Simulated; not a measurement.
# Ag: energy landscapes, part 2 of 2

Aim: for Ag, strain the cell along the Voigt pattern (1, 1, 0, 0, 0, 0) and follow an axial (c/a) deformation at fixed volume.

DFT PBEsol, scalar-relativistic, plane waves, PAW. Earlier steps stand in the parts before.

**15. Point ρ = 0.850**

This is Ag in the hcp structure; at room conditions it is fcc.

Contents of input.yaml:

```yaml
crystal:
  lattice:
    - [3.0266639963, 0.0, 0.0]
    - [-1.5133319981, 2.6211679095, 0.0]
    - [0.0, 0.0, 4.209058778]
  atoms:
    - { symbol: Ag, position: [0.3333333333, 0.6666666667, 0.25] }
    - { symbol: Ag, position: [0.6666666667, 0.3333333333, 0.75] }
basis:
  ecutwfc: 420
kpoints:
  mp_grid: { grid: [24, 24, 14] }
hamiltonian:
  xc: pbesol
scf:
  occupations: { method: gaussian, width: 0.15 }
output:
  forces: true
  stress: true
  eigenvalues: true
```

Launch:

```bash
dft run input.yaml --threads 1 --pin off --max-ram 2560MiB --backend cpu --events-out ev --progress --plain --runs-dir out
```

The log of the run (excerpt; [...] marks lines left out):

```text
Warning: RAYON_NUM_THREADS=1 ignored (pool sized by the plan → 1); use --threads N
[...]
Pseudopotentials: kind: paw
Pseudopotential: Ag, paw, valence charge 19, recommended cutoff 420 eV (normal), Ag.paw
Functional definition: PBEsol
[...]
Crystal: 2 atoms, lattice volume = 33.392 Å³
Basis set: ecut = 420 eV, 627 PW (Γ), exchange–correlation on 48×48×60 points (8 copies of the dense FFT grid, shifted against one another)
Bands: 23, of which v1, the nominal top of the filled ones, is band 19 counted from 1 (18 counted from 0)
Symmetry: 24 space group operations
Space group: P63/mmc (ITA 194), of the structure as read, at distance tolerance 3.2e-5 Å
k-points: 488 of 8064
[...]
SCF iter   1: F=—  HF=-15044.310338 eV  |F-HF|=—  |Δ(HF+E_count)|=         —  Δρ=9.88e-3  dr2=2.92e-2  ethr=1.77e-3  ⟨swp⟩=4.3  Hψ=40559  notcnv=0
[...]
SCF iter   6: F=-15044.302265 eV  HF=-15044.302265 eV  |F-HF|=2.55e-11  |Δ(HF+E_count)|=  5.82e-11  Δρ=4.10e-7  dr2=3.70e-11  ethr=3.60e-12  ⟨swp⟩=1.4  Hψ=34488  notcnv=0
[...]
SCF converged after 6 iterations
Free energy (F): -15044.302265 eV
[...]
E sigma→0 (E₀):  -15044.299869 eV
Entropy (-TS):   -0.004793 eV (-2.396 meV/atom)
Fermi energy:    17.668113 eV
[...]
--- Forces (eV/Å), atoms counted from 1 ---
  atom   1  Ag     0.00000000     0.00000000    -0.00000000
  atom   2  Ag    -0.00000000    -0.00000000     0.00000000
[...]
--- Stress (GPa, compression-positive) ---
       -1.444140      -0.000000      -0.000000
       -0.000000      -1.444140      -0.000000
       -0.000000      -0.000000      12.983141
  P = ⅓ Tr σ = 3.3650 GPa (33.650 kbar)
--- Band table (eV; the first three rows and the last of 488) ---
  k-point 0: bands = ["-74.2608", "-74.2227", "-37.9165", "-37.7254", "-37.7254", "-37.6610", "-37.6610", "-37.6483", "9.6502", "11.1183", "12.8764", "12.8764", "12.9384", "12.9384", "13.2904", "13.2904", "13.5365", "14.6618", "14.6618", "18.5947", "23.6966", "32.0613", "33.6233"]
[...]
```

It took 36 s on 1 thread of Intel Xeon at 2.50GHz (Skylake/Cascade Lake), shared host; peak memory 0.55 GiB.

**16. Changed: n_extra_bands 32, chi_scale 0.0**

input.yaml, as its differences from that of step 15:

```diff
@@ -16,5 +16,7 @@
   occupations: { method: gaussian, width: 0.15 }
+  n_extra_bands: 32
+  initial_density: { chi_scale: 0.0 }
 output:
   forces: true
+  eigenvalues: true
   stress: true
-  eigenvalues: true
```

Launch:

```bash
dft run input.yaml --threads 1 --pin off --max-ram 2560MiB --backend cpu --events-out ev --progress --plain --runs-dir out
```

The log of the run (excerpt; [...] marks lines left out):

```text
Warning: RAYON_NUM_THREADS=1 ignored (pool sized by the plan → 1); use --threads N
scf.n_extra_bands = 32 over 19 filled bands (N_el = 38.0): the run solves 51 bands
[...]
[... 3 set-up lines as earlier in the session ...]
[...]
Crystal: 2 atoms, lattice volume = 33.392 Å³
Basis set: ecut = 420 eV, 627 PW (Γ), exchange–correlation on 48×48×60 points (8 copies of the dense FFT grid, shifted against one another)
Bands: 51, of which v1, the nominal top of the filled ones, is band 19 counted from 1 (18 counted from 0)
[... 2 set-up lines as earlier in the session ...]
k-points: 488 of 8064
[...]
SCF iter   1: F=—  HF=-15044.964098 eV  |F-HF|=—  |Δ(HF+E_count)|=         —  Δρ=8.20e-2  dr2=2.36e0  ethr=3.10e-3  ⟨swp⟩=4.9  Hψ=101150  notcnv=0  defer=8245
[...]
SCF iter   7: F=-15044.302265 eV  HF=-15044.302265 eV  |F-HF|=5.46e-12  |Δ(HF+E_count)|=  1.46e-10  Δρ=4.10e-7  dr2=2.58e-11  ethr=2.45e-12  ⟨swp⟩=1.0  Hψ=48932  notcnv=0
[...]
SCF converged after 7 iterations
Free energy (F): -15044.302265 eV
[...]
E sigma→0 (E₀):  -15044.299869 eV
Entropy (-TS):   -0.004793 eV (-2.396 meV/atom)
Fermi energy:    17.668113 eV
[...]
--- Forces (eV/Å), atoms counted from 1 ---
  atom   1  Ag     0.00000000     0.00000000    -0.00000000
  atom   2  Ag     0.00000000    -0.00000000     0.00000000
[...]
--- Stress (GPa, compression-positive) ---
       -1.444128      -0.000000      -0.000000
       -0.000000      -1.444128      -0.000000
       -0.000000      -0.000000      12.983143
  P = ⅓ Tr σ = 3.3650 GPa (33.650 kbar)
--- Band table (eV; the first three rows and the last of 488) ---
[...]
```

Wall time 77 s (1 thread of Intel Xeon at 2.50GHz (Skylake/Cascade Lake), shared host); peak memory 0.79 GiB.

```csv
run,ending,energy change,pressure (GPa),gap (eV),force (eV/Å),cycles,time
step 15,converged,0,3.4,0.00,0.00,6,36 s
variant,converged,0.0 meV/atom,3.4,0.00,0.00,7,77 s
```

Same state: the changed band count and start leaves the energy within 0.5 meV/atom. Cost: 7 SCF cycles against 6, 77 s against 36 s.

**17. Point ρ = 1.200**

input.yaml, as its differences from that of step 15:

```diff
@@ -2,5 +2,5 @@
   lattice:
-    - [3.0266639963, 0.0, 0.0]
-    - [-1.5133319981, 2.6211679095, 0.0]
-    - [0.0, 0.0, 4.209058778]
+    - [2.6980092679, 0.0, 0.0]
+    - [-1.3490046339, 2.3365445657, 0.0]
+    - [0.0, 0.0, 5.2969580983]
   atoms:
```

Launch:

```bash
dft run input.yaml --threads 1 --pin off --max-ram 2560MiB --backend cpu --events-out ev --progress --plain --runs-dir out
```

The log of the run (excerpt; [...] marks lines left out):

```text
Warning: RAYON_NUM_THREADS=1 ignored (pool sized by the plan → 1); use --threads N
[...]
[... 3 set-up lines as earlier in the session ...]
[...]
Crystal: 2 atoms, lattice volume = 33.392 Å³
Basis set: ecut = 420 eV, 659 PW (Γ), exchange–correlation on 40×40×72 points (8 copies of the dense FFT grid, shifted against one another)
Bands: 23, of which v1, the nominal top of the filled ones, is band 19 counted from 1 (18 counted from 0)
[... 2 set-up lines as earlier in the session ...]
k-points: 488 of 8064
[...]
SCF iter   1: F=—  HF=-15044.223371 eV  |F-HF|=—  |Δ(HF+E_count)|=         —  Δρ=1.05e-2  dr2=3.37e-2  ethr=1.77e-3  ⟨swp⟩=4.3  Hψ=40702  notcnv=0
[...]
SCF iter   6: F=-15044.213886 eV  HF=-15044.213886 eV  |F-HF|=1.92e-9  |Δ(HF+E_count)|=   4.17e-8  Δρ=6.47e-6  dr2=1.34e-8  ethr=2.63e-10  ⟨swp⟩=5.0  Hψ=40245  notcnv=0
[...]
SCF converged after 6 iterations
Free energy (F): -15044.213886 eV
[...]
E sigma→0 (E₀):  -15044.212032 eV
Entropy (-TS):   -0.003709 eV (-1.854 meV/atom)
Fermi energy:    17.747256 eV
[...]
--- Forces (eV/Å), atoms counted from 1 ---
  atom   1  Ag     0.00000000    -0.00000000    -0.00000000
  atom   2  Ag    -0.00000000     0.00000000     0.00000000
[...]
--- Stress (GPa, compression-positive) ---
       13.064837      -0.000000      -0.000000
       -0.000000      13.064837      -0.000000
       -0.000000      -0.000000     -10.234938
  P = ⅓ Tr σ = 5.2982 GPa (52.982 kbar)
--- Band table (eV; the first three rows and the last of 488) ---
  k-point 0: bands = ["-74.3074", "-74.3007", "-37.7917", "-37.7028", "-37.6957", "-37.6957", "-37.6881", "-37.6881", "9.6135", "10.7357", "12.0516", "12.7723", "12.7723", "12.8822", "12.8822", "14.1294", "14.1294", "14.6109", "14.6109", "16.0117", "19.0215", "31.0651", "34.5507"]
[...]
```

It took 38 s on 1 thread of Intel Xeon at 2.50GHz (Skylake/Cascade Lake), shared host; peak memory 0.55 GiB.

**18. Point ρ = 0.920**

input.yaml, as its differences from that of step 17:

```diff
@@ -2,5 +2,5 @@
   lattice:
-    - [2.6980092679, 0.0, 0.0]
-    - [-1.3490046339, 2.3365445657, 0.0]
-    - [0.0, 0.0, 5.2969580983]
+    - [2.9478671675, 0.0, 0.0]
+    - [-1.4739335837, 2.5529278541, 0.0]
+    - [0.0, 0.0, 4.437083398]
   atoms:
```

Launch:

```bash
dft run input.yaml --threads 1 --pin off --max-ram 2560MiB --backend cpu --events-out ev --progress --plain --runs-dir out
```

The log of the run (excerpt; [...] marks lines left out):

```text
[...]
SCF converged after 6 iterations
Free energy (F): -15044.430465 eV
[...]
E sigma→0 (E₀):  -15044.427028 eV
Entropy (-TS):   -0.006874 eV (-3.437 meV/atom)
Fermi energy:    17.673661 eV
[...]
--- Forces (eV/Å), atoms counted from 1 ---
  atom   1  Ag    -0.00000000    -0.00000000    -0.00000000
  atom   2  Ag     0.00000000     0.00000000     0.00000000
[...]
--- Stress (GPa, compression-positive) ---
       -1.947405      -0.000000      -0.000000
       -0.000000      -1.947405      -0.000000
       -0.000000      -0.000000       6.762049
  P = ⅓ Tr σ = 0.9557 GPa (9.557 kbar)
--- Band table (eV; the first three rows and the last of 488) ---
  k-point 0: bands = ["-74.2495", "-74.2216", "-37.8740", "-37.6980", "-37.6980", "-37.6548", "-37.6548", "-37.6487", "9.6486", "11.1575", "12.9103", "12.9103", "13.1849", "13.2331", "13.2331", "13.2432", "13.2432", "14.6258", "14.6258", "17.8079", "22.4992", "32.6093", "34.7987"]
[...]
```

Wall time 38 s (1 thread of Intel Xeon at 2.50GHz (Skylake/Cascade Lake), shared host); peak memory 0.55 GiB.

**19. Variant: chi_scale 0.1**

input.yaml, as its differences from that of step 18:

```diff
@@ -16,5 +16,6 @@
   occupations: { method: gaussian, width: 0.15 }
+  initial_density: { chi_scale: 0.1 }
 output:
   forces: true
+  eigenvalues: true
   stress: true
-  eigenvalues: true
```

Launch:

```bash
dft run input.yaml --threads 1 --pin off --max-ram 2560MiB --backend cpu --events-out ev --progress --plain --runs-dir out
```

The log of the run (excerpt; [...] marks lines left out):

```text
Warning: RAYON_NUM_THREADS=1 ignored (pool sized by the plan → 1); use --threads N
[...]
[... 3 set-up lines as earlier in the session ...]
[...]
Crystal: 2 atoms, lattice volume = 33.392 Å³
Basis set: ecut = 420 eV, 627 PW (Γ), exchange–correlation on 40×40×60 points (8 copies of the dense FFT grid, shifted against one another)
Bands: 23, of which v1, the nominal top of the filled ones, is band 19 counted from 1 (18 counted from 0)
[... 2 set-up lines as earlier in the session ...]
k-points: 488 of 8064
[...]
SCF iter   1: F=—  HF=-15045.107704 eV  |F-HF|=—  |Δ(HF+E_count)|=         —  Δρ=8.32e-2  dr2=2.44e0  ethr=3.10e-3  ⟨swp⟩=4.3  Hψ=40368  notcnv=0
[...]
SCF iter   7: F=-15044.430465 eV  HF=-15044.430465 eV  |F-HF|=1.46e-11  |Δ(HF+E_count)|=  8.00e-11  Δρ=3.77e-7  dr2=2.88e-11  ethr=1.47e-12  ⟨swp⟩=1.0  Hψ=33272  notcnv=0
[...]
SCF converged after 7 iterations
Free energy (F): -15044.430465 eV
[...]
E sigma→0 (E₀):  -15044.427028 eV
Entropy (-TS):   -0.006874 eV (-3.437 meV/atom)
Fermi energy:    17.673660 eV
[...]
--- Forces (eV/Å), atoms counted from 1 ---
  atom   1  Ag    -0.00000000    -0.00000000    -0.00000000
  atom   2  Ag     0.00000000     0.00000000     0.00000000
[...]
--- Stress (GPa, compression-positive) ---
       -1.947405       0.000000      -0.000000
       -0.000000      -1.947405      -0.000000
       -0.000000      -0.000000       6.762059
  P = ⅓ Tr σ = 0.9557 GPa (9.557 kbar)
--- Band table (eV; the first three rows and the last of 488) ---
  k-point 0: bands = ["-74.2495", "-74.2216", "-37.8740", "-37.6980", "-37.6980", "-37.6548", "-37.6548", "-37.6487", "9.6486", "11.1575", "12.9103", "12.9103", "13.1849", "13.2331", "13.2331", "13.2432", "13.2432", "14.6258", "14.6258", "17.8079", "22.4991", "32.6093", "34.7987"]
[...]
```

Wall time 41 s (1 thread of Intel Xeon at 2.50GHz (Skylake/Cascade Lake), shared host); peak memory 0.53 GiB.

```csv
run,ending,energy change,pressure (GPa),gap (eV),force (eV/Å),cycles,time
step 18,converged,0,1.0,0.00,0.00,6,38 s
variant,converged,0.0 meV/atom,1.0,0.00,0.00,7,41 s
```

The changed start doesn't alter the result here (within 0.5 meV/atom). Cost: 7 SCF cycles against 6.

**20. Point ρ = 1.100**

input.yaml, as its differences from that of step 18:

```diff
@@ -2,5 +2,5 @@
   lattice:
-    - [2.9478671675, 0.0, 0.0]
-    - [-1.4739335837, 2.5529278541, 0.0]
-    - [0.0, 0.0, 4.437083398]
+    - [2.7774076294, 0.0, 0.0]
+    - [-1.3887038147, 2.4053055637, 0.0]
+    - [0.0, 0.0, 4.9984363194]
   atoms:
```

Launch:

```bash
dft run input.yaml --threads 1 --pin off --max-ram 2560MiB --backend cpu --events-out ev --progress --plain --runs-dir out
```

The log of the run (excerpt; [...] marks lines left out):

```text
Warning: RAYON_NUM_THREADS=1 ignored (pool sized by the plan → 1); use --threads N
[...]
[... 3 set-up lines as earlier in the session ...]
[...]
Crystal: 2 atoms, lattice volume = 33.392 Å³
Basis set: ecut = 420 eV, 665 PW (Γ), exchange–correlation on 40×40×72 points (8 copies of the dense FFT grid, shifted against one another)
Bands: 23, of which v1, the nominal top of the filled ones, is band 19 counted from 1 (18 counted from 0)
[... 2 set-up lines as earlier in the session ...]
k-points: 488 of 8064
[...]
SCF iter   1: F=—  HF=-15044.426386 eV  |F-HF|=—  |Δ(HF+E_count)|=         —  Δρ=1.01e-2  dr2=3.13e-2  ethr=1.77e-3  ⟨swp⟩=4.3  Hψ=40568  notcnv=0
[...]
SCF iter   6: F=-15044.417649 eV  HF=-15044.417649 eV  |F-HF|=5.04e-10  |Δ(HF+E_count)|=   2.80e-8  Δρ=5.54e-6  dr2=9.29e-9  ethr=2.63e-10  ⟨swp⟩=4.7  Hψ=37996  notcnv=0
[...]
SCF converged after 6 iterations
Free energy (F): -15044.417649 eV
[...]
E sigma→0 (E₀):  -15044.414060 eV
Entropy (-TS):   -0.007177 eV (-3.588 meV/atom)
Fermi energy:    17.689148 eV
[...]
--- Forces (eV/Å), atoms counted from 1 ---
  atom   1  Ag     0.00000000     0.00000000     0.00000000
  atom   2  Ag    -0.00000000    -0.00000000     0.00000000
[...]
--- Stress (GPa, compression-positive) ---
        5.041786       0.000000       0.000000
        0.000000       5.041786       0.000000
        0.000000       0.000000      -6.071618
  P = ⅓ Tr σ = 1.3373 GPa (13.373 kbar)
--- Band table (eV; the first three rows and the last of 488) ---
  k-point 0: bands = ["-74.2636", "-74.2522", "-37.7965", "-37.6764", "-37.6764", "-37.6686", "-37.6620", "-37.6620", "9.6441", "10.9806", "12.3963", "12.8683", "12.8683", "13.0371", "13.0371", "13.8724", "13.8724", "14.5974", "14.5974", "16.4693", "20.0795", "33.1202", "33.9184"]
[...]
```

It took 39 s on 1 thread of Intel Xeon at 2.50GHz (Skylake/Cascade Lake), shared host; peak memory 0.55 GiB.

**21. The scan collected**

Collected from the runs (energy zero: the undisturbed cell):

```csv
ρ,ΔE (meV/atom),pressure (GPa),space group
0.850,92.7,3.4,P6_3/mmc
0.920,28.6,1.0,P6_3/mmc
1.000,0.0,-0.1,P6_3/mmc
1.100,35.0,1.3,P6_3/mmc
1.200,136.9,5.3,P6_3/mmc
```

**22. Results**

The summary covers parts 1 to 2.

```
                                                                                                            quantity                        value
                                slope of the stress at ε = 0, from the points at -0.0200, 0 and 0.0100 (strain scan)                      553 GPa
                                                                        highest point (axial (c/a) deformation path)  136.9 meV/atom at ρ = 1.200
step 5, run with occupations.method methfessel_paxton, occupations.width 0.3, dr2_threshold 1.0e-06 (against step 4)                -0.2 meV/atom
                                                 step 16, run with n_extra_bands 32, chi_scale 0.0 (against step 15)                 0.0 meV/atom
                                                                   step 19, run with chi_scale 0.1 (against step 18)                 0.0 meV/atom
```

What this shows: Strain scan: the slope of the stress at zero strain, 553 GPa, estimates C11 + C22 + 2 C12 with clamped ions in this Cartesian frame; letting the atoms relax could not make it stiffer. No sampled point lies below the undisturbed cell. Compression costs more than tension: 52.7 against 40.5 meV/atom at the ends. Axial (c/a) deformation path: no sampled point lies below the undisturbed cell. No sampled point inside the path is a dip, apart from those named.
